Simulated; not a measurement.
# Ru: a listed cell, distorted in several ways, part 2 of 2

A set of self-consistent runs on Ru under moves of single atoms, random distortions, further strains and shifts, swapped elements, distortions that keep the symmetry, to map its energy surface near the listed cell.

DFT PBE, scalar-relativistic, plane waves, PAW. The steps go on from the part before.

## Step 6: Random moves and strain, cell strained

Against the listed cell: strain xx, yy, zz, yz, xz, xy = -1.3, -1.4, -1.7, +0.1, -0.3, +0.5 %; atoms moved by 0.06 Å root mean square, at most 0.06 Å.

Contents of input.yaml:

```yaml
crystal:
  lattice:
    - [2.6696227971, 0.0135289967, -0.0070350783]
    - [-1.3230949437, 2.3036735234, 0.006142025]
    - [-0.01113294, 0.004795728, 4.208080044]
  atoms:
    - { symbol: Ru, position: [0.3571908621, 0.6849486473, 0.2531271165] }
    - { symbol: Ru, position: [0.6428091379, 0.3150513527, 0.7468728835] }
basis:
  ecutwfc: 420
kpoints:
  mp_grid: { grid: [16, 16, 10] }
hamiltonian:
  xc: pbe
scf:
  occupations: { method: gaussian, width: 0.1 }
output:
  forces: true
  stress: true
  eigenvalues: true
```

Started as:

```
dft run input.yaml --threads 1 --pin off --max-ram 1331MiB --backend cpu --events-out ev --progress --plain --runs-dir out
```

The log of the run, shortened:

```text
Warning: RAYON_NUM_THREADS=1 ignored (pool sized by the plan → 1); use --threads N
[...]
Pseudopotentials: kind: paw
Pseudopotential: Ru, paw, valence charge 16, recommended cutoff 420 eV (normal), Ru.paw
Functional definition: PBE
[...]
Crystal: 2 atoms, lattice volume = 25.955 Å³
Basis set: ecut = 420 eV, 535 PW (Γ), exchange–correlation on 36×36×60 points (8 copies of the dense FFT grid, shifted against one another)
Bands: 20, of which v1, the nominal top of the filled ones, is band 16 counted from 1 (15 counted from 0)
Symmetry: 2 space group operations
Space group: P-1 (ITA 2), of the structure as read, at distance tolerance 3.0e-5 Å
k-points: 1284 of 2560
[...]
SCF iter   1: F=—  HF=-11757.211400 eV  |F-HF|=—  |Δ(HF+E_count)|=         —  Δρ=6.77e-3  dr2=2.48e-3  ethr=1.77e-3  ⟨swp⟩=5.0  Hψ=99306  notcnv=0
[...]
SCF iter   6: F=-11757.214294 eV  HF=-11757.214294 eV  |F-HF|=2.84e-9  |Δ(HF+E_count)|=   1.56e-8  Δρ=1.29e-5  dr2=1.51e-8  ethr=3.13e-10  ⟨swp⟩=5.6  Hψ=109820  notcnv=0
[...]
SCF converged after 6 iterations
Free energy (F): -11757.214294 eV
[...]
E sigma→0 (E₀):  -11757.210466 eV
Entropy (-TS):   -0.007656 eV (-3.828 meV/atom)
Fermi energy:    24.882842 eV
[...]
--- Forces (eV/Å), atoms counted from 1 ---
  atom   1  Ru    -0.72822874    -0.69970827    -0.42238552
  atom   2  Ru     0.72822874     0.69970827     0.42238552
[...]
--- Stress (GPa, compression-positive) ---
       18.972239      -4.448793       1.490794
       -4.448793      23.387489      -0.224468
        1.490796      -0.224469      24.410642
  P = ⅓ Tr σ = 22.2568 GPa (222.568 kbar)
--- Band table (eV; the first three rows and the last of 1284) ---
  k-point 0: bands = ["-48.3786", "-48.1224", "-18.9707", "-17.9105", "-17.8336", "-17.7000", "-17.6511", "-17.6076", "16.6091", "18.2805", "22.0198", "22.0797", "22.1433", "22.7679", "22.9270", "23.0953", "23.7562", "25.6388", "26.2609", "26.5660"]
[...]
```

It took 64 s on 1 thread of an x86-64 CPU, shared host; peak memory 0.78 GiB.

## Step 7: A change within the space group

What differs from the listed cell: strain xx, yy, zz, yz, xz, xy = -2.0, -2.0, +4.0, +0.0, +0.0, +0.0 %.

Contents of input.yaml:

```yaml
crystal:
  lattice:
    - [2.6529550732, 0.0, 0.0]
    - [-1.3264775366, 2.2975264885, 0.0]
    - [0.0, 0.0, 4.455188493]
  atoms:
    - { symbol: Ru, position: [0.3333333333, 0.6666666667, 0.25] }
    - { symbol: Ru, position: [0.6666666667, 0.3333333333, 0.75] }
basis:
  ecutwfc: 420
kpoints:
  mp_grid: { grid: [18, 18, 10] }
hamiltonian:
  xc: pbe
scf:
  occupations: { method: gaussian, width: 0.1 }
output:
  forces: true
  stress: true
  eigenvalues: true
```

Started as:

```
dft run input.yaml --threads 1 --pin off --max-ram 1331MiB --backend cpu --events-out ev --progress --plain --runs-dir out
```

The log of the run, shortened:

```text
Warning: RAYON_NUM_THREADS=1 ignored (pool sized by the plan → 1); use --threads N
[...]
[... 3 set-up lines as earlier in the session ...]
[...]
Crystal: 2 atoms, lattice volume = 27.155 Å³
Basis set: ecut = 420 eV, 549 PW (Γ), exchange–correlation on 36×36×60 points (8 copies of the dense FFT grid, shifted against one another)
Bands: 20, of which v1, the nominal top of the filled ones, is band 16 counted from 1 (15 counted from 0)
[... 1 set-up line as earlier in the session ...]
Space group: P63/mmc (ITA 194), of the structure as read, at distance tolerance 3.0e-5 Å
k-points: 222 of 3240
[...]
SCF iter   1: F=—  HF=-11757.275179 eV  |F-HF|=—  |Δ(HF+E_count)|=         —  Δρ=6.64e-3  dr2=2.30e-3  ethr=1.77e-3  ⟨swp⟩=5.0  Hψ=17112  notcnv=0
[...]
SCF iter   6: F=-11757.278319 eV  HF=-11757.278319 eV  |F-HF|=3.81e-9  |Δ(HF+E_count)|=  2.91e-11  Δρ=4.69e-6  dr2=4.94e-9  ethr=1.40e-10  ⟨swp⟩=2.5  Hψ=17246  notcnv=0
[...]
SCF converged after 6 iterations
Free energy (F): -11757.278319 eV
[...]
E sigma→0 (E₀):  -11757.274807 eV
Entropy (-TS):   -0.007024 eV (-3.512 meV/atom)
Fermi energy:    23.528696 eV
[...]
--- Forces (eV/Å), atoms counted from 1 ---
  atom   1  Ru     0.00000000     0.00000000     0.00000000
  atom   2  Ru     0.00000000    -0.00000000     0.00000000
[...]
--- Stress (GPa, compression-positive) ---
       14.749130       0.000000       0.000000
       -0.000000      14.749130       0.000000
        0.000000       0.000000     -14.345922
  P = ⅓ Tr σ = 5.0508 GPa (50.508 kbar)
--- Band table (eV; the first three rows and the last of 222) ---
  k-point 0: bands = ["-49.6055", "-49.4441", "-20.0124", "-19.0806", "-19.0806", "-19.0128", "-18.9577", "-18.9577", "15.5368", "17.3464", "20.5487", "20.9742", "20.9742", "21.5232", "21.5232", "22.5880", "22.5880", "24.1575", "24.7273", "24.7273"]
[...]
```

Run time: 12 s. Hardware: 1 thread of an x86-64 CPU, shared host; peak memory 0.39 GiB.

## Step 8: Substitution of an element, cell strained: Ru → Pd, first probe

What differs from the listed cell: Pd takes all sites of Ru, and lengths are scaled by 0.971 as a first guess of the size; strain xx, yy, zz, yz, xz, xy = +0.8, +0.8, -2.2, +0.0, +0.0, +0.0 %.

Contents of input.yaml:

```yaml
crystal:
  lattice:
    - [2.6493003167, 0.0, 0.0]
    - [-1.3246501583, 2.2943613765, 0.0]
    - [0.0, 0.0, 4.0677292162]
  atoms:
    - { symbol: Pd, position: [0.3333333333, 0.6666666667, 0.25] }
    - { symbol: Pd, position: [0.6666666667, 0.3333333333, 0.75] }
basis:
  ecutwfc: 420
kpoints:
  mp_grid: { grid: [9, 9, 4] }
hamiltonian:
  xc: pbe
scf:
  occupations: { method: gaussian, width: 0.1 }
output:
  forces: true
  stress: true
  eigenvalues: true
```

Started as:

```
dft run input.yaml --threads 1 --pin off --max-ram 1331MiB --backend cpu --events-out ev --progress --plain --runs-dir out
```

The log of the run, shortened:

```text
Warning: RAYON_NUM_THREADS=1 ignored (pool sized by the plan → 1); use --threads N
[...]
[... 1 set-up line as earlier in the session ...]
Pseudopotential: Pd, paw, valence charge 18, recommended cutoff 420 eV (normal), Pd.paw
[... 1 set-up line as earlier in the session ...]
[...]
Crystal: 2 atoms, lattice volume = 24.725 Å³
Basis set: ecut = 420 eV, 487 PW (Γ), exchange–correlation on 36×36×60 points (8 copies of the dense FFT grid, shifted against one another)
Bands: 22, of which v1, the nominal top of the filled ones, is band 18 counted from 1 (17 counted from 0)
[... 2 set-up lines as earlier in the session ...]
k-points: 36 of 324
[...]
SCF iter   1: F=—  HF=-13944.570207 eV  |F-HF|=—  |Δ(HF+E_count)|=         —  Δρ=1.14e-2  dr2=8.28e-3  ethr=1.77e-3  ⟨swp⟩=5.3  Hψ=3477  notcnv=0
[...]
SCF iter   6: F=-13944.569161 eV  HF=-13944.569161 eV  |F-HF|=1.13e-10  |Δ(HF+E_count)|=   4.17e-9  Δρ=3.28e-6  dr2=6.36e-10  ethr=4.09e-11  ⟨swp⟩=1.9  Hψ=2460  notcnv=0
[...]
SCF converged after 6 iterations
Free energy (F): -13944.569161 eV
[...]
E sigma→0 (E₀):  -13944.557038 eV
Entropy (-TS):   -0.024245 eV (-12.123 meV/atom)
Fermi energy:    25.044578 eV
[...]
--- Forces (eV/Å), atoms counted from 1 ---
  atom   1  Pd    -0.00000000     0.00000000     0.00000000
  atom   2  Pd     0.00000000    -0.00000000     0.00000000
[...]
--- Stress (GPa, compression-positive) ---
       63.109524      -0.000000       0.000000
       -0.000000      63.109524       0.000000
        0.000000       0.000000      76.851720
  P = ⅓ Tr σ = 67.6903 GPa (676.903 kbar)
--- Band table (eV; the first three rows and the last of 36) ---
  k-point 0: bands = ["-59.7312", "-59.5757", "-25.9655", "-25.1852", "-25.1852", "-25.0748", "-25.0353", "-25.0353", "16.4120", "18.1281", "21.3788", "21.3788", "21.7275", "22.0283", "22.0283", "22.1592", "22.1592", "24.6414", "24.6414", "26.3408", "34.8225", "41.5436"]
[...]
```

Wall time 2.8 s (1 thread of an x86-64 CPU, shared host); peak memory 0.3 GiB.

## Step 9: Substitution of an element, cell strained: Ru → Pd

Changes to input.yaml since step 8:

```diff
@@ -11,3 +11,3 @@
 kpoints:
-  mp_grid: { grid: [9, 9, 4] }
+  mp_grid: { grid: [18, 18, 10] }
 hamiltonian:
```

Started as:

```
dft run input.yaml --threads 1 --pin off --max-ram 1331MiB --backend cpu --events-out ev --progress --plain --runs-dir out
```

The log of the run, shortened:

```text
Warning: RAYON_NUM_THREADS=1 ignored (pool sized by the plan → 1); use --threads N
[...]
[... 3 set-up lines as earlier in the session ...]
[...]
Crystal: 2 atoms, lattice volume = 24.725 Å³
Basis set: ecut = 420 eV, 487 PW (Γ), exchange–correlation on 36×36×60 points (8 copies of the dense FFT grid, shifted against one another)
Bands: 22, of which v1, the nominal top of the filled ones, is band 18 counted from 1 (17 counted from 0)
[... 2 set-up lines as earlier in the session ...]
k-points: 222 of 3240
[...]
SCF iter   1: F=—  HF=-13944.554214 eV  |F-HF|=—  |Δ(HF+E_count)|=         —  Δρ=7.23e-3  dr2=5.00e-3  ethr=1.77e-3  ⟨swp⟩=5.3  Hψ=21618  notcnv=0
[...]
SCF iter   6: F=-13944.554146 eV  HF=-13944.554146 eV  |F-HF|=4.73e-11  |Δ(HF+E_count)|=   1.56e-9  Δρ=1.58e-6  dr2=1.76e-10  ethr=7.15e-12  ⟨swp⟩=1.5  Hψ=15480  notcnv=0
[...]
SCF converged after 6 iterations
Free energy (F): -13944.554146 eV
[...]
E sigma→0 (E₀):  -13944.542666 eV
Entropy (-TS):   -0.022961 eV (-11.480 meV/atom)
Fermi energy:    25.046251 eV
[...]
--- Forces (eV/Å), atoms counted from 1 ---
  atom   1  Pd    -0.00000000     0.00000000     0.00000000
  atom   2  Pd     0.00000000    -0.00000000     0.00000000
[...]
--- Stress (GPa, compression-positive) ---
       61.212141      -0.000000       0.000000
       -0.000000      61.212141       0.000000
        0.000000       0.000000      81.126670
  P = ⅓ Tr σ = 67.8503 GPa (678.503 kbar)
--- Band table (eV; the first three rows and the last of 222) ---
  k-point 0: bands = ["-59.7291", "-59.5737", "-25.9456", "-25.1923", "-25.1923", "-25.0546", "-25.0425", "-25.0425", "16.4121", "18.1275", "21.3679", "21.3679", "21.7342", "22.0168", "22.0168", "22.1711", "22.1711", "24.6529", "24.6529", "26.3500", "34.8221", "41.5351"]
[...]
```

It took 12 s on 1 thread of an x86-64 CPU, shared host; peak memory 0.39 GiB.

## Step 10: Results

The summary covers parts 1 to 2.

```
step                                                case  energy (meV/atom)  pressure (GPa)  largest force (eV/Å)  gap on the mesh (eV)
   2                          a change within a subgroup               +0.0             4.8                  1.65                  0.00
   3                             a single atom displaced            +254.4*            19.5                  4.29                  0.00
   4                  a random distortion, cell strained             +137.8           -26.5                  0.87                  0.00
   5                a distortion that keeps the symmetry             +94.2*            39.4                  0.00                  0.00
   6              random moves and strain, cell strained             -15.0*            22.3                  1.09                  0.00
   7                     a change within the space group             -47.2*             5.1                  0.00                  0.00
   9  substitution of an element, cell strained: Ru → Pd                n/a            67.9                  0.00                  0.00
```

Energies are counted from step 2, with the smearing taken to zero; a star marks another k mesh, which can shift energies by itself, so starred rows don't rank against the others. Other atoms or functionals have another zero of energy (n/a). A gap of 0.00 means none on the mesh at this level.

**Reading.** Among the distorted cells of the listed formula and level the largest force, 4.29 eV/Å, comes in step 3, shared by 2 atoms. The pressure is 39.4 GPa in the smallest cell and -26.5 GPa in the largest; between them shape and moved atoms count too. The distorted cells of the listed formula and level show no gap on the mesh.
